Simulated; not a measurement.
# TaN: phonon spectrum, part 2 of 3

This session takes TaN and sets out to relax the cell, tighten the relaxation for response calculations and compute the phonon dispersion and the harmonic thermodynamics.

DFT PBEsol, scalar-relativistic, plane waves, PAW. The steps go on from the part before.

## 4. Relaxing to 0.001 eV/Å, with the smearing for a metal

Response runs need a geometry at rest under their own mesh and occupations; hence this stricter relaxation.

The input, input.yaml:

```yaml
crystal:
  lattice:
    - [5.1790006718, 0.0, 0.0]
    - [-2.5895003359, 4.485146148, 0.0]
    - [0.0, 0.0, 2.8957846398]
  atoms:
    - { symbol: Ta, position: [0.3333333333, 0.6666666667, 0.5] }
    - { symbol: Ta, position: [0.6666666667, 0.3333333333, 0.5] }
    - { symbol: Ta, position: [0.0, 0.0, 0.0] }
    - { symbol: "N", position: [0.3933715655, 0.0, 0.0] }
    - { symbol: "N", position: [0.6066284345, 0.6066284345, 0.0] }
    - { symbol: "N", position: [0.0, 0.3933715655, 0.0] }
basis:
  ecutwfc: 420
kpoints:
  mp_grid: { grid: [10, 10, 12] }
hamiltonian:
  xc: pbesol
scf:
  occupations: { method: fermi_dirac, width: 0.15 }
output:
  forces: true
  stress: true
  eigenvalues: true
relax:
  adjacent_minimum: "off"
  f_tol: 0.001
  max_steps: 60
  cell: { stress_tol: 0.01 }
```

Launch:

```console
$ dft run input.yaml --threads 4 --pin off --max-ram 10240MiB --backend cpu --events-out ev --progress --plain --runs-dir out
```

The program printed:

```text
Warning: RAYON_NUM_THREADS=4 ignored (pool sized by the plan → 4); use --threads N
band count auto-derived: 34 (N_el = 54.0; filled up to band 27; 33 by the electrons, moments and atoms)
Engine: dft, x86_64-unknown-linux-gnu
Pseudopotentials: kind: paw
Pseudopotential: Ta, paw, valence charge 13, recommended cutoff 420 eV (normal), Ta.paw
Pseudopotential: N, paw, valence charge 5, recommended cutoff 420 eV (normal), N.paw
Functional definition: PBEsol
  exchange = pbesol_x
  correlation = pbesol_c
Crystal: 6 atoms, lattice volume = 67.265 Å³
Basis set: ecut = 420 eV, 1287 PW (Γ), exchange–correlation on 72×72×40 points (8 copies of the dense FFT grid, shifted against one another)
Bands: 34, of which v1, the nominal top of the filled ones, is band 27 counted from 1 (26 counted from 0)
Symmetry: 12 space group operations
Space group: P-62m (ITA 189), of the structure as read, at distance tolerance 4.1e-5 Å
k-points: 98 of 1200 (time reversal used)
Non-local potential: Ta, projectors of the file, l = 0: 3, l = 1: 2, l = 2: 2, l = 3: 1
Non-local potential: N, projectors of the file, l = 0: 2, l = 1: 2, l = 2: 1
PAW form: soft (Blöchl's): semilocal exchange-correlation on the pseudo side does not see the compensation charge
PAW frozen core: Ta, regenerated for the run's functional, and the local potential with it (the file was generated under x = pbe(κ = 0.804, μ = 0.2195149727645171), c = pbe(β = 0.06672455060314922))
PAW frozen core: N, regenerated for the run's functional, and the local potential with it (the file was generated under x = pbe(κ = 0.804, μ = 0.2195149727645171), c = pbe(β = 0.06672455060314922))
PAW one-centre angular grid: Ta, 590 points (default); XC on 64 Gauss nodes
PAW one-centre angular grid: N, 110 points (default); XC on 64 Gauss nodes
Initial density: superposition of atomic densities (neutral atoms: chi_scale 0, normalization atom), corrected by the library's trained network
Initial wavefunctions: pseudopotential atomic-orbital guess
Functional: x = pbesol(κ = 0.804, μ = 0.12345679012345678), c = pbesol(β = 0.046)
SCF iter   1: F=—  HF=-30563.029443 eV  |F-HF|=—  |Δ(HF+E_count)|=         —  Δρ=1.21e-2  dr2=8.85e-2  ethr=1.77e-3  ⟨swp⟩=5.2  Hψ=13676  notcnv=0
preconditioner: auto → Kerker (q_TF=auto, 2.630 Å⁻¹)  [metal: Δε(μ)=0.118 eV  Ē_g=9.784 eV  σ=0.150 eV  W_gap=0.19  n_scr=26 (ndim 8)  ℏωp=24.8 eV  f_vac=0.000  D(μ)=0.68/eV (n_scr^D=0)]
SCF iter   2: F=—  HF=-30563.013101 eV  |F-HF|=—  |Δ(HF+E_count)|=   1.63e-2  Δρ=4.89e-3  dr2=1.26e-2  ethr=1.64e-4  ⟨swp⟩=2.2  Hψ=5049  notcnv=0
SCF iter   3: F=—  HF=-30563.011287 eV  |F-HF|=—  |Δ(HF+E_count)|=   1.81e-3  Δρ=2.19e-3  dr2=2.91e-3  ethr=2.32e-5  ⟨swp⟩=1.2  Hψ=3601  notcnv=0
SCF iter   4: F=—  HF=-30563.010631 eV  |F-HF|=—  |Δ(HF+E_count)|=   6.56e-4  Δρ=3.81e-4  dr2=6.59e-5  ethr=5.40e-6  ⟨swp⟩=2.0  Hψ=4566  notcnv=0
SCF iter   5: F=—  HF=-30563.010674 eV  |F-HF|=—  |Δ(HF+E_count)|=   4.33e-5  Δρ=6.67e-5  dr2=2.66e-6  ethr=1.22e-7  ⟨swp⟩=2.1  Hψ=4955  notcnv=0
SCF iter   6: F=—  HF=-30563.010674 eV  |F-HF|=—  |Δ(HF+E_count)|=   2.33e-7  Δρ=1.72e-5  dr2=1.99e-7  ethr=4.92e-9  ⟨swp⟩=2.6  Hψ=5813  notcnv=0
SCF iter   7: F=-30563.010674 eV  HF=-30563.010674 eV  |F-HF|=2.31e-9  |Δ(HF+E_count)|=   1.95e-8  Δρ=3.26e-6  dr2=5.90e-9  ethr=1.85e-10  ⟨swp⟩=5.3  Hψ=12380  notcnv=0
SCF 1 converged in 7 iterations: F = -30563.010674 eV  dr2 = 5.90e-9
relax step   1: F+E_penalty+E_count = -30563.01067408 eV  Δ(F+E_penalty+E_count) = +0.000e0 eV  max|allowed force component| = 7.808e-3 eV/Å  Δτ_max = 0.0000 Å  P = +0.091 GPa  Ω = 67.265 Å³  (7 SCF iters, dr2 threshold 1.00e-7 eV, accepted)
Crystal: 6 atoms, lattice volume = 67.297 Å³
Initial density: handed on by an earlier stage of this run
Initial wavefunctions: those handed on with the density
iter 1 solved again at ethr=2.40e-8 eV; its pass at ethr=3.10e-3 eV (dr2=1.30e-5 eV) is discarded
SCF iter   1: F=—  HF=-30563.010530 eV  |F-HF|=—  |Δ(HF+E_count)|=         —  Δρ=1.54e-4  dr2=1.37e-5  ethr=2.40e-8  ⟨swp⟩=3.1  Hψ=17127  notcnv=0
preconditioner: auto → Kerker (q_TF=auto, 2.630 Å⁻¹)  [metal: Δε(μ)=0.114 eV  Ē_g=9.830 eV  σ=0.150 eV  W_gap=0.19  n_scr=26 (ndim 8)  ℏωp=24.8 eV  f_vac=0.000  D(μ)=0.68/eV (n_scr^D=0)]
SCF iter   2: F=—  HF=-30563.010576 eV  |F-HF|=—  |Δ(HF+E_count)|=   4.58e-5  Δρ=5.76e-5  dr2=1.52e-6  ethr=2.40e-8  ⟨swp⟩=2.0  Hψ=4706  notcnv=0
SCF iter   3: F=—  HF=-30563.010576 eV  |F-HF|=—  |Δ(HF+E_count)|=   2.48e-7  Δρ=2.62e-5  dr2=3.57e-7  ethr=2.81e-9  ⟨swp⟩=1.1  Hψ=3341  notcnv=0
SCF iter   4: F=-30563.010576 eV  HF=-30563.010576 eV  |F-HF|=3.09e-9  |Δ(HF+E_count)|=   8.23e-8  Δρ=3.28e-6  dr2=6.86e-9  ethr=6.73e-11  ⟨swp⟩=3.1  Hψ=14306  notcnv=0
SCF 2 converged in 4 iterations: F = -30563.010576 eV  dr2 = 6.86e-9
relax step   2: F+E_penalty+E_count = -30563.01057562 eV  Δ(F+E_penalty+E_count) = +9.846e-5 eV  max|allowed force component| = 2.015e-3 eV/Å  Δτ_max = 0.0008 Å  P = -0.036 GPa  Ω = 67.297 Å³  energy of the carried Pulay correction = -9.236e-5 eV  (4 SCF iters, dr2 threshold 3.63e-8 eV, rejected (line search))
Crystal: 6 atoms, lattice volume = 67.287 Å³
iter 1 solved again at ethr=6.32e-9 eV; its pass at ethr=3.10e-3 eV (dr2=3.41e-6 eV) is discarded
SCF iter   1: F=—  HF=-30563.010578 eV  |F-HF|=—  |Δ(HF+E_count)|=         —  Δρ=8.00e-5  dr2=4.03e-6  ethr=6.32e-9  ⟨swp⟩=3.1  Hψ=17137  notcnv=0
preconditioner: auto → Kerker (q_TF=auto, 2.630 Å⁻¹)  [metal: Δε(μ)=0.119 eV  Ē_g=9.831 eV  σ=0.150 eV  W_gap=0.20  n_scr=26 (ndim 8)  ℏωp=24.8 eV  f_vac=0.000  D(μ)=0.68/eV (n_scr^D=0)]
SCF iter   2: F=—  HF=-30563.010626 eV  |F-HF|=—  |Δ(HF+E_count)|=   4.76e-5  Δρ=3.52e-5  dr2=7.00e-7  ethr=6.32e-9  ⟨swp⟩=2.0  Hψ=4526  notcnv=0
SCF iter   3: F=—  HF=-30563.010626 eV  |F-HF|=—  |Δ(HF+E_count)|=   1.83e-7  Δρ=1.30e-5  dr2=1.10e-7  ethr=1.30e-9  ⟨swp⟩=1.9  Hψ=3545  notcnv=0
SCF iter   4: F=—  HF=-30563.010626 eV  |F-HF|=—  |Δ(HF+E_count)|=   3.73e-8  Δρ=2.48e-6  dr2=4.60e-9  ethr=2.03e-10  ⟨swp⟩=2.1  Hψ=4745  notcnv=0
SCF iter   5: F=—  HF=-30563.010626 eV  |F-HF|=—  |Δ(HF+E_count)|=   1.21e-9  Δρ=7.92e-7  dr2=2.79e-10  ethr=8.52e-12  ⟨swp⟩=2.0  Hψ=4831  notcnv=0
SCF iter   6: F=—  HF=-30563.010626 eV  |F-HF|=—  |Δ(HF+E_count)|=  3.64e-11  Δρ=1.00e-7  dr2=4.43e-12  ethr=1.00e-12  ⟨swp⟩=1.9  Hψ=3545  notcnv=0
SCF iter   7: F=-30563.010626 eV  HF=-30563.010626 eV  |F-HF|=3.64e-12  |Δ(HF+E_count)|=    0.00e0  Δρ=1.85e-8  dr2=2.59e-13  ethr=1.00e-12  ⟨swp⟩=5.1  Hψ=13046  notcnv=0
SCF 3 converged in 7 iterations: F = -30563.010626 eV  dr2 = 2.59e-13
relax step   3: F+E_penalty+E_count = -30563.01062578 eV  Δ(F+E_penalty+E_count) = +4.830e-5 eV  max|allowed force component| = 1.908e-3 eV/Å  Δτ_max = 0.0004 Å  P = -0.003 GPa  Ω = 67.287 Å³  energy of the carried Pulay correction = -6.344e-5 eV  (7 SCF iters, accepted)
iter 1 solved again at ethr=5.62e-11 eV; its pass at ethr=3.10e-3 eV (dr2=3.03e-8 eV) is discarded
SCF iter   1: F=—  HF=-30563.010577 eV  |F-HF|=—  |Δ(HF+E_count)|=         —  Δρ=7.46e-6  dr2=3.07e-8  ethr=5.62e-11  ⟨swp⟩=3.2  Hψ=17445  notcnv=0
SCF iter   2: F=—  HF=-30563.010626 eV  |F-HF|=—  |Δ(HF+E_count)|=   4.84e-5  Δρ=4.15e-6  dr2=1.02e-8  ethr=5.62e-11  ⟨swp⟩=2.0  Hψ=4643  notcnv=0
SCF iter   3: F=—  HF=-30563.010626 eV  |F-HF|=—  |Δ(HF+E_count)|=   3.26e-9  Δρ=1.34e-6  dr2=1.04e-9  ethr=1.89e-11  ⟨swp⟩=2.0  Hψ=4510  notcnv=0
SCF iter   4: F=-30563.010626 eV  HF=-30563.010626 eV  |F-HF|=3.64e-12  |Δ(HF+E_count)|=  2.66e-10  Δρ=3.15e-7  dr2=3.18e-11  ethr=1.00e-12  ⟨swp⟩=5.0  Hψ=11059  notcnv=0
SCF 4 converged in 4 iterations: F = -30563.010626 eV  dr2 = 3.18e-11
relax step   4: F+E_penalty+E_count = -30563.01062577 eV  Δ(F+E_penalty+E_count) = +7.407e-9 eV  max|allowed force component| = 7.670e-4 eV/Å  Δτ_max = 0.0001 Å  P = -0.002 GPa  Ω = 67.287 Å³  energy of the carried Pulay correction = -6.371e-5 eV  (4 SCF iters, dr2 threshold 2.28e-10 eV, accepted)
Initial wavefunctions: pseudopotential atomic-orbital guess (no wavefunctions were taken with the density)
iter 1 solved again at ethr=4.59e-8 eV; its pass at ethr=3.10e-3 eV (dr2=2.48e-5 eV) is discarded
SCF iter   1: F=—  HF=-30563.010625 eV  |F-HF|=—  |Δ(HF+E_count)|=         —  Δρ=2.13e-6  dr2=7.00e-10  ethr=4.59e-8  ⟨swp⟩=3.2  Hψ=22847  notcnv=0
eigensolver tolerance schedule: the retry pair's looser diagonalisation over-reported the residual by 35361.23 of it (diagonalisation noise at 1.10 of the residual, at the tolerance the schedule requests for it); recorded, not acted on — ethr = c·dr2/N_el stays at c = 1.0e-1
SCF iter   2: F=—  HF=-30563.010679 eV  |F-HF|=—  |Δ(HF+E_count)|=   5.39e-5  Δρ=9.37e-7  dr2=1.24e-10  ethr=1.30e-12  ⟨swp⟩=3.9  Hψ=9371  notcnv=0
SCF iter   3: F=—  HF=-30563.010679 eV  |F-HF|=—  |Δ(HF+E_count)|=  8.37e-11  Δρ=5.00e-7  dr2=3.66e-11  ethr=1.00e-12  ⟨swp⟩=1.0  Hψ=3332  notcnv=0
SCF iter   4: F=—  HF=-30563.010679 eV  |F-HF|=—  |Δ(HF+E_count)|=  2.91e-11  Δρ=1.10e-7  dr2=8.04e-12  ethr=1.00e-12  ⟨swp⟩=1.0  Hψ=3332  notcnv=0
SCF iter   5: F=-30563.010679 eV  HF=-30563.010679 eV  |F-HF|=1.09e-11  |Δ(HF+E_count)|=  3.64e-12  Δρ=2.62e-8  dr2=3.42e-13  ethr=1.00e-12  ⟨swp⟩=5.4  Hψ=13239  notcnv=0
SCF 5 converged in 5 iterations: F = -30563.010679 eV  dr2 = 3.42e-13
relax step   5: F+E_penalty+E_count = -30563.01067869 eV  Δ(F+E_penalty+E_count) = -5.292e-5 eV  max|allowed force component| = 7.634e-4 eV/Å  Δτ_max = 0.0000 Å  P = -0.001 GPa  Ω = 67.287 Å³  stress off target by 2.36e-3 GPa  SCF on the basis re-selected at this cell (its energy is not comparable with the rows above)  (5 SCF iters)
basis re-selected at this cell: Δ(F+E_penalty+E_count) = -5.292e-5 eV, ΔP = +0.001 GPa vs the last step (what re-selecting the basis moved, of the pressure what is left beyond the Pulay correction that the steps carried, after the strain that the cell walked since its last selection, with what the two solves' SCF thresholds leave and, on support functions, any second-order correction that the steps lacked; it is no measure of the basis error at this ecutwfc). This SCF's stress stands 2.36e-3 GPa from its target on what of the cell is left free (relax.cell.stress_tol is 1.00e-2 GPa) and its largest allowed force component is 7.63e-4 eV/Å (relax.f_tol is 1.00e-3 eV/Å): within both
SCF converged after 5 iterations
Free energy (F): -30563.010679 eV
Harris-Foulkes:  -30563.010679 eV  (|F-HF|=1.09e-11)
Internal energy: -30562.958048 eV  (E = F + TS)
E sigma→0 (E₀):  -30562.984363 eV
Entropy (-TS):   -0.052631 eV (-8.772 meV/atom)
Fermi energy:    19.817436 eV
--- Per-component energies (eV) ---
  E_band       = -212.607119
  E_kinetic    = 1498.836728
  E_local      = -2013.941884  (includes V_loc(G=0)·N_el)
  E_nonlocal   = 189.045125
  E_hartree    = 681.772137
  E_xc         = -833.337642
  E_vxc        = -844.510652  (∫ρ·V_xc dr)
  E_paw        = -25186.738253  (= ΣΔE_a)
  E_vpaw       = -405.581553  (= ΣTr[D̂ρ^β])
  E_aug_tail   = 0.000835  (compensation charges beyond the density's cutoff)
  E_ewald      = -4899.320330
  E_core_change = 0.725236  (= ΣΔE_core)
  E_smearing   = -0.052631  (= −TS)
  E_closure    = -0.000000  (closes the sum)
  Σ components = -30563.010679   (vs F -30563.010679, Δ=0.00e0)
--- Forces (eV/Å), atoms counted from 1 ---
  atom   1  Ta    -0.00000000     0.00000000     0.00000000
  atom   2  Ta     0.00000000    -0.00000000     0.00000000
  atom   3  Ta    -0.00000000    -0.00000000     0.00000000
  atom   4  N     -0.00076337    -0.00000000     0.00000000
  atom   5  N      0.00038168     0.00066110     0.00000000
  atom   6  N      0.00038168    -0.00066110     0.00000000
  max |Σ_I F_I| component: 1.09e-16 eV/Å
--- Stress (GPa, compression-positive) ---
       -0.002363      -0.000000       0.000000
        0.000000      -0.002363       0.000000
        0.000000       0.000000       0.001594
  P = ⅓ Tr σ = -0.0010 GPa (-0.010 kbar)
--- Band table (eV; the first three rows and the last of 98) ---
  k-point 0: bands = ["-49.4572", "-49.4096", "-48.8278", "-16.3099", "-16.3099", "-15.9463", "-15.9463", "-15.7547", "-15.6407", "-15.5078", "-15.5078", "-14.8520", "1.4274", "4.2218", "4.2218", "10.3198", "13.1798", "13.1798", "13.2640", "14.0088", "14.0088", "14.7425", "14.7425", "15.5419", "16.4822", "17.8644", "18.8800", "18.8800", "20.4135", "20.4135", "21.6521", "21.7736", "21.7736", "22.3754"]
  k-point 1: bands = ["-49.4539", "-49.4065", "-48.8250", "-16.2993", "-16.2993", "-15.9352", "-15.9352", "-15.8199", "-15.6987", "-15.5071", "-15.5071", "-14.9016", "1.5646", "4.1823", "4.1823", "10.5592", "13.0531", "13.0531", "13.3870", "13.9366", "13.9366", "14.7227", "14.7227", "15.1348", "16.7353", "18.2186", "18.5421", "18.5421", "20.8363", "20.8363", "21.7683", "21.8269", "21.8269", "22.5049"]
  k-point 2: bands = ["-49.4450", "-49.3979", "-48.8173", "-16.2704", "-16.2704", "-15.9942", "-15.9038", "-15.9038", "-15.8544", "-15.5059", "-15.5059", "-15.0350", "1.9483", "4.0713", "4.0713", "11.2324", "12.6999", "12.6999", "13.4952", "13.8671", "13.8671", "14.4721", "14.5512", "14.5512", "17.4834", "18.1345", "18.1345", "19.0422", "21.2793", "21.2793", "21.8135", "21.8135", "22.1108", "22.8604"]
  k-point 97: bands = ["-49.3883", "-49.3825", "-48.7859", "-16.5915", "-16.5593", "-16.2163", "-15.9834", "-15.9250", "-15.7059", "-15.5279", "-15.5090", "-15.5015", "3.2489", "3.9175", "4.0031", "11.4182", "11.7605", "12.2951", "12.4151", "12.7830", "13.0806", "13.1992", "15.7494", "15.7667", "16.9627", "17.5177", "18.0918", "22.1831", "22.1925", "22.2425", "22.5287", "22.7615", "23.7957", "23.8792"]
--- Relaxed structure (4 steps of the walk, 3 accepted, 1 SCFs on fresh bases) ---
  F+E_penalty+E_count = -30563.01067869 eV   max|allowed force component| = 7.634e-4 eV/Å   (the final SCF, on the basis selected at the relaxed cell)
  cell:  # Å, volume = 67.2870 Å³
    - [5.180017248864527, 0.0, 0.0]
    - [-2.5900086244322633, 4.486026529558258, 0.0]
    - [0.0, 0.0, 2.895596258744438]
  atoms:
    - { symbol: Ta, position: [0.33333333333333337, 0.6666666666666669, 0.5] }
    - { symbol: Ta, position: [0.6666666666666667, 0.33333333333333337, 0.5] }
    - { symbol: Ta, position: [3.454150728121195e-21, -3.7770584025782085e-21, 0.0] }
    - { symbol: N, position: [0.3932760092315455, -3.77705840257818e-21, 0.0] }
    - { symbol: N, position: [0.6067239907684547, 0.6067239907684547, 0.0] }
    - { symbol: N, position: [8.326672684688674e-17, 0.39327600923154565, 0.0] }
```

Run time: 45 s. Hardware: 4 threads of Intel Xeon Platinum 8259CL at 2.50GHz (Skylake/Cascade Lake), shared host; peak memory 0.54 GiB.

Relaxation path:

| step | E - E(step 1) (eV/cell) | largest force component (eV/Å) | pressure (GPa) | volume (Å³) |
| --- | --- | --- | --- | --- |
| 1 | 0.0000 | 0.0078 | 0.09 | 67.26 |
| 2 | 0.0001 | 0.0020 | -0.04 | 67.30 |
| 3 | 0.0000 | 0.0019 | 0.00 | 67.29 |
| 4 | 0.0000 | 0.0008 | 0.00 | 67.29 |
| 5 | 0.0000 | 0.0008 | 0.00 | 67.29 |

Step 1 is the start. Step 5 repeats the geometry before it on a plane-wave basis chosen anew for that cell, so its energy need not be comparable with the rows above. Step 2 was tried and not accepted.

|  | before | after | change |
| --- | --- | --- | --- |
| a (Å) | 5.179 | 5.180 | 0.0 % |
| b (Å) | 5.179 | 5.180 | 0.0 % |
| c (Å) | 2.896 | 2.896 | 0.0 % |
| volume (Å³/atom) | 11.21 | 11.21 | 0.0 % |
| shortest distance (Å) | 2.037 | 2.037 | 0.0 % |
| space group (0.01 Å) | P-62m | P-62m | same |

Forces and stress were held to the start's 12 operations: a distortion of lower symmetry was not tested.

(Continued in part 3 of 3.)
